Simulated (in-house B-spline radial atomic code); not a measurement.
# Cm⁶⁵⁺: excited configurations

Aim: the energies of several excited configurations of Cm⁶⁵⁺ above a reference configuration, each from its own self-consistent run.

Method: Dirac-Hartree-Fock, average of configuration, Fermi nucleus, basis-set limit. Code: in-house B-spline radial atomic code version 1.

## Step 1: The system

| Item | Value |
| --- | --- |
| element | curium (Z = 96) |
| charge | +65 |
| electrons | 31 |
| configuration | [Ar] 3d10 4s2 4p1 |
| Hamiltonian | Dirac-Coulomb |
| nucleus | Fermi, rms radius 5.815 fm |

The outer shells:

[Ar] 3d10 4s2 4p1
```
[Ar] core
3d [↑↓][↑↓][↑↓][↑↓][↑↓]
4s [↑↓]
4p [↑ ][  ][  ]
```

The boxes only draw the lowest term's filling; these runs average over all states of the configuration.

The run's settings:

```ini
Z = 96
electrons = 31.0
configuration = [Ar] 3d10 4s2 4p1
hamiltonian = dirac
method = hf
spin_polarised = False
nucleus = fermi
rms_radius = 5.815319278795736
mass_number = 247
atomic_mass = 247.070352678
speed_of_light = 137.035999084
```

From the earlier run of the reference: total energy -27582.731015 hartree. Levels, eight at most:

| orbital | occupation | energy (eV) | <r> (bohr) |
| --- | --- | --- | --- |
| 3s1/2 | 2 | -10302.6 | 0.1353 |
| 3p1/2 | 2 | -9922.48 | 0.1268 |
| 3p3/2 | 4 | -8752.30 | 0.1444 |
| 3d3/2 | 4 | -8188.86 | 0.1241 |
| 3d5/2 | 6 | -7955.49 | 0.1292 |
| 4s1/2 | 2 | -5044.79 | 0.2686 |
| 4p1/2 | 0.333333 | -4892.31 | 0.2630 |
| 4p3/2 | 0.666667 | -4488.36 | 0.2877 |

## Step 2: Run with [Ar] 3d10 4s1 4p1 4d1

Changes to the settings of step 1:

```diff
@@ -2,3 +2,3 @@
 electrons = 31.0
-configuration = [Ar] 3d10 4s2 4p1
+configuration = [Ar] 3d10 4s1 4p1 4d1
 hamiltonian = dirac
```

Main fields of the result record, rounded:

```text
{
  "status": "converged",
  "scf [iteration, energy, orbital gradient]": [
    [1, -27422.6822945, 12.8],
    [2, -27549.5066218, 1.53],
    [3, -27551.2351001, 0.67],
    [4, -27551.5673224, 0.293],
    [5, -27551.6444076, 0.0366],
    [6, -27551.6456961, 0.000201],
    [7, -27551.6456961, 1.99e-06],
    [8, -27551.6456961, 3.51e-08]
  ],
  "energy [hartree]": {"total": -27551.6456961, "kinetic": 35250.1044818, "nuclear": -66719.00588, "coulomb": 4255.6565991, "exact_exchange": -338.400896999},
  "breit [hartree]": {"gaunt": 45.58871, "retardation": -4.581975, "frequency_dependence": -1.197057},
  "qed [hartree]": {"self_energy": 40.55635, "uehling": -10.84311, "wichmann_kroll": 0.6047677},
  "recoil [hartree]": 0.03668853,
  "total_with_corrections [hartree]": -27481.4813252,
  "orbitals [hartree, bohr; first row names the columns]": [
    ["name", "occ", "eps", "<r>"],
    ["1s1/2", 2.0, -4902.4402, 0.012805],
    ["2s1/2", 2.0, -1059.6121, 0.052767],
    ["2p1/2", 2.0, -1028.2767, 0.042505],
    ["2p3/2", 4.0, -853.06432, 0.05319],
    ["3s1/2", 2.0, -378.54503, 0.13545],
    ["3p1/2", 2.0, -364.68441, 0.1268],
    ["3p3/2", 4.0, -321.68385, 0.14443],
    ["3d3/2", 4.0, -301.00376, 0.12405],
    ["3d5/2", 6.0, -292.42845, 0.12925],
    ["4s1/2", 1.0, -185.61074, 0.26845],
    ["4p1/2", 0.33333, -179.67623, 0.26294],
    ["4p3/2", 0.66667, -164.82615, 0.28782],
    ["4d3/2", 0.4, -156.10573, 0.27319],
    ["4d5/2", 0.6, -153.10934, 0.27965]
  ],
  "sum_r [bohr^k]": {"-1": 695.1951, "1": 3.627885, "2": 0.6484977},
  "energy_minus_base [hartree]": 31.0853192,
  "energy_minus_base_with_corrections [hartree]": 30.8274711
}
```

It took 0.49 s on 1 thread, shared host.

energy_minus_base is the energy less that of the reference run.

Radial density 4πr²n(r) and radial functions P(r) = rR(r):

| r (bohr) | 4πr²n | 4s1/2 | 4p3/2 | 4d5/2 |
| --- | --- | --- | --- | --- |
| 0.00106 | 30.91 | 0.3914 | 0.0096 | 0.0001 |
| 0.00152 | 47.55 | 0.4784 | 0.0185 | 0.0002 |
| 0.00218 | 70.28 | 0.5682 | 0.0351 | 0.0005 |
| 0.00312 | 98.03 | 0.6458 | 0.0656 | 0.0013 |
| 0.00448 | 126.8 | 0.6851 | 0.1206 | 0.0036 |
| 0.00643 | 147.4 | 0.6423 | 0.2152 | 0.0098 |
| 0.00923 | 150.2 | 0.4617 | 0.3671 | 0.0257 |
| 0.0132 | 136.9 | 0.1031 | 0.5830 | 0.0645 |
| 0.0190 | 131.2 | -0.4209 | 0.8407 | 0.1558 |
| 0.0272 | 156.8 | -0.9061 | 1.0154 | 0.3437 |
| 0.0391 | 182.4 | -0.9633 | 0.8705 | 0.6824 |
| 0.0561 | 156.7 | -0.2086 | 0.1607 | 1.1366 |
| 0.0805 | 140.5 | 1.0427 | -0.9354 | 1.4305 |
| 0.115 | 160.4 | 1.3707 | -1.3898 | 0.9997 |
| 0.166 | 97.47 | -0.3138 | -0.0971 | -0.5021 |
| 0.238 | 31.70 | -2.1900 | 1.8680 | -1.9972 |
| 0.341 | 11.06 | -1.8076 | 1.9778 | -1.8652 |
| 0.489 | 1.023 | -0.4813 | 0.6757 | -0.6579 |
| 0.702 | 0.008437 | -0.0328 | 0.0629 | -0.0691 |
| 1.01 | 2.342e-06 | -0.0003 | 0.0010 | -0.0013 |

On the record's full grid the radial density has clear maxima near r = 0.0077, 0.039, 0.12 bohr.

X-ray form factor of the spherical density:

| sinθ/λ (1/Å) | f (electrons) |
| --- | --- |
| 0 | 31.000 |
| 0.1 | 30.952 |
| 0.2 | 30.810 |
| 0.3 | 30.576 |
| 0.4 | 30.253 |
| 0.6 | 29.368 |
| 0.8 | 28.210 |
| 1 | 26.849 |
| 1.4 | 23.792 |
| 1.8 | 20.673 |
| 2.5 | 15.836 |
| 4 | 8.996 |
| 6 | 5.457 |

## Step 3: Configuration [Ar] 3d10 4s1 4p1 6p1

Changes to the settings of step 2:

```diff
@@ -2,3 +2,3 @@
 electrons = 31.0
-configuration = [Ar] 3d10 4s1 4p1 4d1
+configuration = [Ar] 3d10 4s1 4p1 6p1
 hamiltonian = dirac
```

Result record:

```text
{
  "status": "converged",
  "scf [iteration, energy, orbital gradient]": [
    [1, -27336.9842556, 12.4],
    [2, -27465.0975237, 2.99],
    [3, -27466.5870575, 1.08],
    [4, -27466.8795736, 0.344],
    [5, -27466.9543923, 0.221],
    [6, -27466.9546562, 0.00752],
    [7, -27466.9546196, 0.0397],
    [8, -27466.9546332, 0.00299],
    [9, -27466.9546335, 0.00225],
    [10, -27466.9546335, 0.000841],
    [11, -27466.9546335, 0.000139],
    [12, -27466.9546335, 3.81e-05],
    [13, -27466.9546335, 5.86e-06],
    [14, -27466.9546335, 3.22e-07]
  ],
  "energy [hartree]": {"total": -27466.9546335, "kinetic": 35168.5236272, "nuclear": -66486.7128681, "coulomb": 4188.36818303, "exact_exchange": -337.133575618},
  "breit [hartree]": {"gaunt": 45.51808, "retardation": -4.566898, "frequency_dependence": -1.19993},
  "qed [hartree]": {"self_energy": 40.56811, "uehling": -10.8456, "wichmann_kroll": 0.6049221},
  "recoil [hartree]": 0.03668704,
  "total_with_corrections [hartree]": -27396.8392598,
  "orbitals [hartree, bohr; first row names the columns]": [
    ["name", "occ", "eps", "<r>"],
    ["1s1/2", 2.0, -4904.9283, 0.012805],
    ["2s1/2", 2.0, -1062.1026, 0.052762],
    ["2p1/2", 2.0, -1030.7865, 0.042501],
    ["2p3/2", 4.0, -855.54872, 0.05318],
    ["3s1/2", 2.0, -380.66555, 0.13535],
    ["3p1/2", 2.0, -366.84377, 0.12669],
    ["3p3/2", 4.0, -323.76254, 0.14428],
    ["3d3/2", 4.0, -303.15742, 0.12392],
    ["3d5/2", 6.0, -294.55898, 0.1291],
    ["4s1/2", 1.0, -187.06127, 0.26773],
    ["4p1/2", 0.33333, -178.39769, 0.26275],
    ["4p3/2", 0.66667, -163.34318, 0.28799],
    ["6p1/2", 0.33333, -74.904308, 0.67116],
    ["6p3/2", 0.66667, -71.170863, 0.70926]
  ],
  "sum_r [bohr^k]": {"-1": 692.7754, "1": 4.044191, "2": 1.104726},
  "energy_minus_base [hartree]": 115.776382,
  "energy_minus_base_with_corrections [hartree]": 115.469536
}
```

Run time: 0.74 s. Hardware: 1 thread, shared host.

## Step 4: [Ar] 3d10 4s2 5g1

Changes to the settings of step 3:

```diff
@@ -2,3 +2,3 @@
 electrons = 31.0
-configuration = [Ar] 3d10 4s1 4p1 6p1
+configuration = [Ar] 3d10 4s2 5g1
 hamiltonian = dirac
```

Result record:

```text
{
  "status": "converged",
  "scf [iteration, energy, orbital gradient]": [
    [1, -27370.8058947, 12.5],
    [2, -27499.3282816, 1.3],
    [3, -27500.5806897, 0.576],
    [4, -27500.8304374, 0.257],
    [5, -27500.8915705, 0.0273],
    [6, -27500.8923226, 0.000108],
    [7, -27500.8923227, 3.88e-06],
    [8, -27500.8923227, 3.47e-08]
  ],
  "energy [hartree]": {"total": -27500.8923227, "kinetic": 35227.9073892, "nuclear": -66607.5914511, "coulomb": 4219.02387259, "exact_exchange": -340.232133356},
  "breit [hartree]": {"gaunt": 45.41289, "retardation": -4.54266, "frequency_dependence": -1.181764},
  "qed [hartree]": {"self_energy": 40.74428, "uehling": -10.90092, "wichmann_kroll": 0.6077119},
  "recoil [hartree]": 0.03698756,
  "total_with_corrections [hartree]": -27430.7157967,
  "orbitals [hartree, bohr; first row names the columns]": [
    ["name", "occ", "eps", "<r>"],
    ["1s1/2", 2.0, -4904.2568, 0.012805],
    ["2s1/2", 2.0, -1061.3487, 0.052751],
    ["2p1/2", 2.0, -1029.9669, 0.042499],
    ["2p3/2", 4.0, -854.70199, 0.053177],
    ["3s1/2", 2.0, -379.79017, 0.13521],
    ["3p1/2", 2.0, -365.84432, 0.12669],
    ["3p3/2", 4.0, -322.75699, 0.14428],
    ["3d3/2", 4.0, -302.18727, 0.1239],
    ["3d5/2", 6.0, -293.58471, 0.12909],
    ["4s1/2", 2.0, -185.77654, 0.26812],
    ["5g7/2", 0.44444, -88.159868, 0.40709],
    ["5g9/2", 0.55556, -87.944968, 0.40881]
  ],
  "sum_r [bohr^k]": {"-1": 694.0358, "1": 3.744147, "2": 0.7337588},
  "energy_minus_base [hartree]": 81.8386926,
  "energy_minus_base_with_corrections [hartree]": 81.5929996
}
```

It took 0.51 s on 1 thread, shared host.

## Step 5: Configuration [Ar] 3d10 4s1 4p1 7d1

Changes to the settings of step 4:

```diff
@@ -2,3 +2,3 @@
 electrons = 31.0
-configuration = [Ar] 3d10 4s2 5g1
+configuration = [Ar] 3d10 4s1 4p1 7d1
 hamiltonian = dirac
```

Result record:

```text
{
  "status": "converged",
  "scf [iteration, energy, orbital gradient]": [
    [1, -27314.8394429, 12.5],
    [2, -27443.0390113, 1.47],
    [3, -27444.5486601, 0.649],
    [4, -27444.8431237, 0.288],
    [5, -27444.9128808, 0.0319],
    [6, -27444.9139249, 0.000144],
    [7, -27444.9139249, 1.23e-06],
    [8, -27444.9139249, 3.25e-08]
  ],
  "energy [hartree]": {"total": -27444.9139249, "kinetic": 35141.0372019, "nuclear": -66422.4057982, "coulomb": 4173.44080307, "exact_exchange": -336.98613161},
  "breit [hartree]": {"gaunt": 45.47038, "retardation": -4.559779, "frequency_dependence": -1.197054},
  "qed [hartree]": {"self_energy": 40.55997, "uehling": -10.8447, "wichmann_kroll": 0.6048546},
  "recoil [hartree]": 0.03666657,
  "total_with_corrections [hartree]": -27374.8435805,
  "orbitals [hartree, bohr; first row names the columns]": [
    ["name", "occ", "eps", "<r>"],
    ["1s1/2", 2.0, -4905.5561, 0.012805],
    ["2s1/2", 2.0, -1062.6298, 0.05276],
    ["2p1/2", 2.0, -1031.327, 0.042499],
    ["2p3/2", 4.0, -856.072, 0.053179],
    ["3s1/2", 2.0, -381.13637, 0.13534],
    ["3p1/2", 2.0, -367.31494, 0.12669],
    ["3p3/2", 4.0, -324.2269, 0.14426],
    ["3d3/2", 4.0, -303.6348, 0.1239],
    ["3d5/2", 6.0, -295.034, 0.12909],
    ["4s1/2", 1.0, -187.47424, 0.26768],
    ["4p1/2", 0.33333, -181.53175, 0.26211],
    ["4p3/2", 0.66667, -166.57068, 0.28683],
    ["7d3/2", 0.4, -47.863536, 0.98881],
    ["7d5/2", 0.6, -47.357731, 0.99995]
  ],
  "sum_r [bohr^k]": {"-1": 692.1055, "1": 4.341848, "2": 1.673064},
  "energy_minus_base [hartree]": 137.81709,
  "energy_minus_base_with_corrections [hartree]": 137.465216
}
```

Run time: 0.48 s. Hardware: 1 thread, shared host.

## Step 6: Run with [Ar] 3d9 4s2 4p1 4f1

Changes to the settings of step 5:

```diff
@@ -2,3 +2,3 @@
 electrons = 31.0
-configuration = [Ar] 3d10 4s1 4p1 7d1
+configuration = [Ar] 3d9 4s2 4p1 4f1
 hamiltonian = dirac
```

Result record:

```text
{
  "status": "converged",
  "scf [iteration, energy, orbital gradient]": [
    [1, -27304.0411109, 11.7],
    [2, -27429.7000503, 1.29],
    [3, -27431.0265257, 0.573],
    [4, -27431.2879514, 0.255],
    [5, -27431.3509318, 0.0274],
    [6, -27431.3517818, 9.31e-05],
    [7, -27431.3517818, 4.32e-06],
    [8, -27431.3517818, 2.51e-08]
  ],
  "energy [hartree]": {"total": -27431.3517818, "kinetic": 35178.2240787, "nuclear": -66451.8691449, "coulomb": 4173.84494945, "exact_exchange": -331.551665137},
  "breit [hartree]": {"gaunt": 45.31702, "retardation": -4.54402, "frequency_dependence": -1.191875},
  "qed [hartree]": {"self_energy": 40.78539, "uehling": -10.90798, "wichmann_kroll": 0.608169},
  "recoil [hartree]": 0.03687018,
  "total_with_corrections [hartree]": -27361.2482121,
  "orbitals [hartree, bohr; first row names the columns]": [
    ["name", "occ", "eps", "<r>"],
    ["1s1/2", 2.0, -4906.1028, 0.012805],
    ["2s1/2", 2.0, -1063.3735, 0.052737],
    ["2p1/2", 2.0, -1032.0154, 0.042485],
    ["2p3/2", 4.0, -856.70328, 0.053149],
    ["3s1/2", 2.0, -380.62219, 0.13496],
    ["3p1/2", 2.0, -366.75508, 0.12641],
    ["3p3/2", 4.0, -323.46539, 0.14397],
    ["3d3/2", 3.6, -303.38223, 0.12351],
    ["3d5/2", 5.4, -294.71885, 0.12867],
    ["4s1/2", 2.0, -186.08918, 0.26777],
    ["4p1/2", 0.33333, -180.53979, 0.262],
    ["4p3/2", 0.66667, -165.57592, 0.28672],
    ["4f5/2", 0.42857, -144.79287, 0.24766],
    ["4f7/2", 0.57143, -143.83573, 0.25054]
  ],
  "sum_r [bohr^k]": {"-1": 692.4138, "1": 3.73008, "2": 0.6885519},
  "energy_minus_base [hartree]": 151.379233,
  "energy_minus_base_with_corrections [hartree]": 151.060584
}
```

Wall time 0.53 s (1 thread, shared host).

## Step 7: All configurations in order

| net move | configuration | energy above the reference (eV) | with Breit, QED, recoil (eV) | largest <r> (bohr) |
| --- | --- | --- | --- | --- |
| 4s → 4d | [Ar] 3d10 4s1 4p1 4d1 | 845.87 | 838.86 | 0.288 |
| 4p → 5g | [Ar] 3d10 4s2 5g1 | 2226.94 | 2220.26 | 0.409 |
| 4s → 6p | [Ar] 3d10 4s1 4p1 6p1 | 3150.44 | 3142.09 | 0.709 |
| 4s → 7d | [Ar] 3d10 4s1 4p1 7d1 | 3750.19 | 3740.62 | 1.000 |
| 3d → 4f | [Ar] 3d9 4s2 4p1 4f1 | 4119.24 | 4110.57 | 0.287 |

Quantum defects of the promoted electron, δ = n − ζ/√(−2ε) with ζ = 66 and ε its orbital energy in hartree:

| promotion | δ |
| --- | --- |
| 4p → 5g | 0.026 |
| 4s → 6p | 0.516 |
| 4s → 7d | 0.233 |

What this shows: At the bottom stands 4s → 4d (845.87 eV), at the top 3d → 4f (4119.24 eV). The defect is largest for 6p (0.52) and least for 5g (0.03): low angular momentum penetrates the core, high angular momentum stays outside it. Two partly filled shells share a symmetry and can mix in the average, which may lower the energy, for: 4s → 6p. These are averages over configurations, without correlation, not spectroscopic levels.
